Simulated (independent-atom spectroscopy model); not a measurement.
# ZrGeSb: what X-rays and electrons would show

What would one expect for ZrGeSb? Wanted: its core-loss edges, its thin-foil X-ray spectrum, its electron mean free paths and its fluorescence spectrum.

Method: independent atoms, textbook formulas over atomic cross sections; no chemical shifts or fine structure; level and line energies, yields and scattering factors come from tables; computed with independent-atom spectroscopy model, version 2.

## 1. What is given

| Item | Value |
| --- | --- |
| formula | ZrGeSb |
| density | 7.451 g/cm³ (from a DFT-relaxed cell) |
| molar mass | 285.61 g/mol |
| atoms per volume | 47.1 per nm³ |

```
element  atoms (%)  mass (%)
     Zr       33.3      31.9
     Ge       33.3      25.4
     Sb       33.3      42.6
```

## 2. Core-loss edges

Model: core-loss signal of a thin specimen = atoms x partial cross section (first Born, Dirac-Hartree-Slater continuum), each subshell from its own tabulated edge; single scattering, no white lines; K, p, d and f edges from 35 to 3200 eV, the lower partner alone where a pair is split widely.

Settings:

```json
{
  "elements": ["Zr", "Ge", "Sb"],
  "counts": [1, 1, 1],
  "density": 7.451,
  "beam_energy": 300,
  "collection_angle": 10,
  "window": 100
}
```

Units: density in g/cm³, beam_energy in keV, collection_angle in mrad, window in eV.

Result record (digits trimmed):

```text
status: converged
edge_element: ["Sb", "Ge", "Zr", "Zr", "Sb", "Sb", "Ge", "Zr"]
edge_name: ["N23", "M23", "M45", "M23", "M45", "M3", "L23", "L3"]
edge_energy [eV]: [95.6, 120.8, 178.8, 329.8, 528.2, 766.4, 1217.0, 2223.0]
edge_cross_section [b]: [15674.0, 10255.0, 33628.0, 3490.1, 9079.3, 573.47, 601.01, 80.459]
edge_signal [% of strongest]: [46.609, 30.495, 100.0, 10.379, 26.999, 1.7053, 1.7872, 0.23926]
```

Spectrum (EELS), without widths or background.

```
Sb N23 95.60      46.6 ############################
Ge M23 120.8      30.5 ##########################
Zr M45 178.8       100 ################################
Zr M23 329.8      10.4 #####################
Sb M45 528.2      27.0 ##########################
 Sb M3 766.4      1.71 #############
 Ge L23 1217      1.79 #############
  Zr L3 2223     0.239 ###
```
(bars on a logarithmic scale, % of the strongest)

## 3. X-ray lines from a thin foil

Model: thin-foil X-ray emission: photons = atoms x relativistic binary-encounter-Bethe cross section (averaged denominator) with Coster-Kronig feeding x tabulated yield and branching; no absorption or detector response; main K, L (from Ca) and M (from Gd) lines over 0.5 percent, close pairs merged.

Settings:

```json
{
  "elements": ["Zr", "Ge", "Sb"],
  "counts": [1, 1, 1],
  "density": 7.451,
  "beam_energy": 300.0,
  "range_end": 10
}
```

Units: density in g/cm³, beam_energy in keV, range_end in keV.

Result record (digits trimmed):

```text
status: converged
line_element: ["Ge", "Ge", "Ge", "Ge", "Ge", "Zr", "Zr", "Zr", "Zr", "Zr", "Zr", "Zr", "Zr", "Sb", "Sb", "Sb", "Sb", "Sb", "Sb", "Sb", "Sb", "Sb", "Ge"]
line_name: ["Ll", "Ln", "La1+2", "Lb1", "Lb3+4", "Ll", "Ln", "La1+2", "Lb1", "Lb6", "Lb3+4", "Lb2+15", "Lg2+3", "Ll", "Ln", "La1+2", "Lb1", "Lb3+4", "Lb6", "Lb2+15", "Lg1", "Lg2+3", "Ka1+2"]
line_energy [keV]: [1.0367, 1.0678, 1.188, 1.2191, 1.291, 1.792, 1.8764, 2.0421, 2.1243, 2.171, 2.1961, 2.2193, 2.5029, 3.1885, 3.4367, 3.6037, 3.8435, 3.915, 3.9802, 4.1008, 4.349, 4.5999, 9.8758]
line_intensity [% of strongest]: [4.5147, 1.7201, 92.152, 38.979, 5.0679, 3.7906, 1.3253, 97.77, 40.404, 0.61309, 6.4441, 1.1867, 0.93782, 3.7584, 1.2518, 100.0, 43.812, 16.832, 0.77524, 12.619, 5.6355, 3.419, 82.776]
```

Spectrum (EDX), without widths or background.

```
    Ge Lℓ 1.037      4.51 #
    Ge Lη 1.068      1.72 #
 Ge Lα1+2 1.188      92.2 #############################
   Ge Lβ1 1.219      39.0 ############
 Ge Lβ3+4 1.291      5.07 ##
    Zr Lℓ 1.792      3.79 #
    Zr Lη 1.876      1.33 
 Zr Lα1+2 2.042      97.8 ###############################
   Zr Lβ1 2.124      40.4 #############
   Zr Lβ6 2.171     0.613 
 Zr Lβ3+4 2.196      6.44 ##
Zr Lβ2+15 2.219      1.19 
 Zr Lγ2+3 2.503     0.938 
    Sb Lℓ 3.188      3.76 #
    Sb Lη 3.437      1.25 
 Sb Lα1+2 3.604       100 ################################
   Sb Lβ1 3.844      43.8 ##############
 Sb Lβ3+4 3.915      16.8 #####
   Sb Lβ6 3.980     0.775 
Sb Lβ2+15 4.101      12.6 ####
   Sb Lγ1 4.349      5.64 ##
 Sb Lγ2+3 4.600      3.42 #
 Ge Kα1+2 9.876      82.8 ##########################
```
(% of the strongest)

## 4. How far electrons travel

Model: electron mean free paths: inelastic by TPP-2M with the stated gap parameter, elastic and transport from Dirac partial-wave cross sections of free atoms, attenuation length as the inelastic path times 1 - 0.738 albedo.

Settings:

```json
{
  "elements": ["Zr", "Ge", "Sb"],
  "counts": [1, 1, 1],
  "density": 7.451,
  "electron_energy": [700.0, 1000.0, 1400.0, 2000.0, 2450.0, 5000.0, 8000.0, 8610.0],
  "valence_electrons": 13,
  "tpp_gap_parameter": 0.0
}
```

Units: density in g/cm³, electron_energy in eV, tpp_gap_parameter in eV.

Result record (digits trimmed):

```text
status: converged
inelastic [nm]: [1.5968, 2.0789, 2.6884, 3.5556, 4.1802, 7.4784, 11.07, 11.777]
elastic [nm]: [0.70469, 0.85059, 1.0213, 1.2459, 1.4019, 2.1537, 2.9257, 3.0691]
transport [nm]: [3.0889, 4.6035, 6.9583, 11.033, 14.579, 40.267, 82.195, 91.894]
albedo: [0.34078, 0.3111, 0.27869, 0.24373, 0.22283, 0.15663, 0.1187, 0.1136]
attenuation_length [nm]: [1.1952, 1.6016, 2.1355, 2.9161, 3.4928, 6.6139, 10.1, 10.789]
plasmon_energy [eV]: 16.773
```

| energy (eV) | inelastic (nm) | elastic (nm) | transport (nm) | 3 × attenuation length (nm) |
| --- | --- | --- | --- | --- |
| 700.0 | 1.60 | 0.705 | 3.09 | 3.59 |
| 1000 | 2.08 | 0.851 | 4.60 | 4.80 |
| 1400 | 2.69 | 1.02 | 6.96 | 6.41 |
| 2000 | 3.56 | 1.25 | 11.0 | 8.75 |
| 2450 | 4.18 | 1.40 | 14.6 | 10.5 |
| 5000 | 7.48 | 2.15 | 40.3 | 19.8 |
| 8000 | 11.1 | 2.93 | 82.2 | 30.3 |
| 8610 | 11.8 | 3.07 | 91.9 | 32.4 |

## 5. X-ray fluorescence of a thick sample

Model: primary fluorescence of a thick sample under monochromatic X-rays (Sherman equation, cascade cross sections of xraylib); no secondary enhancement or detector response; lines over 1 keV and 0.3 percent, close pairs merged; depth is the 1/e depth of the way in and out.

Settings:

```json
{
  "elements": ["Zr", "Ge", "Sb"],
  "counts": [1, 1, 1],
  "density": 7.451,
  "photon_energy": 12.0,
  "incidence_angle": 60,
  "take_off_angle": 40
}
```

Units: density in g/cm³, photon_energy in keV, incidence_angle in degrees, take_off_angle in degrees.

Result record (digits trimmed):

```text
status: converged
line_element: ["Sb", "Sb", "Sb", "Ge", "Ge", "Ge"]
line_name: ["La1+2", "Lb1", "Lb3+4", "Ka1+2", "Kb1+3", "Kb2"]
line_energy [keV]: [3.6037, 3.8435, 3.915, 9.8758, 10.98, 11.101]
line_intensity [% of strongest]: [1.5041, 0.91869, 0.51796, 100.0, 16.768, 0.37061]
line_depth [um]: [1.1497, 1.3336, 1.3908, 5.1262, 6.0013, 6.0928]
```

Spectrum (XRF), without widths or background.

```
Sb Lα1+2 3.604      1.50 
  Sb Lβ1 3.844     0.919 
Sb Lβ3+4 3.915     0.518 
Ge Kα1+2 9.876       100 ################################
Ge Kβ1+3 10.98      16.8 #####
  Ge Kβ2 11.10     0.371
```
(% of the strongest)

## 6. What came out

| quantity | value |
| --- | --- |
| strongest loss edge | Zr M45, 178.8 eV |
| strongest thin-foil line | Sb Lα1+2, 3.604 keV |
| inelastic path at 1000 eV | 2.08 nm |
| attenuation length there | 1.60 nm |
| free-electron plasmon energy | 16.8 eV |
| strongest fluorescence line | Ge Kα1+2, 9.876 keV |
| depth of that line | 5.13 μm |

What this shows: The strongest feature of the loss spectrum is Zr M45 at 178.8 eV. With 33 % of the atoms, Zr carries 51 % of the listed signal. In the thin-foil spectrum the strongest is Sb Lα1+2 at 3.604 keV; Ge gives 40 % of the summed signal with 33 % of the atoms. Zr Lα1+2 follows closely at 98 %. At 1000 eV, 95 % of a signal at normal exit comes from the top 4.8 nm (three attenuation lengths). Above that the inelastic path grows about as energy to the power 0.81. In the fluorescence the strongest is Ge Kα1+2 at 9.876 keV; Ge gives 98 % of the summed signal with 33 % of the atoms. Zr shows nothing within the model's range and threshold. These are estimates from free-atom data; close to edges a real sample differs.
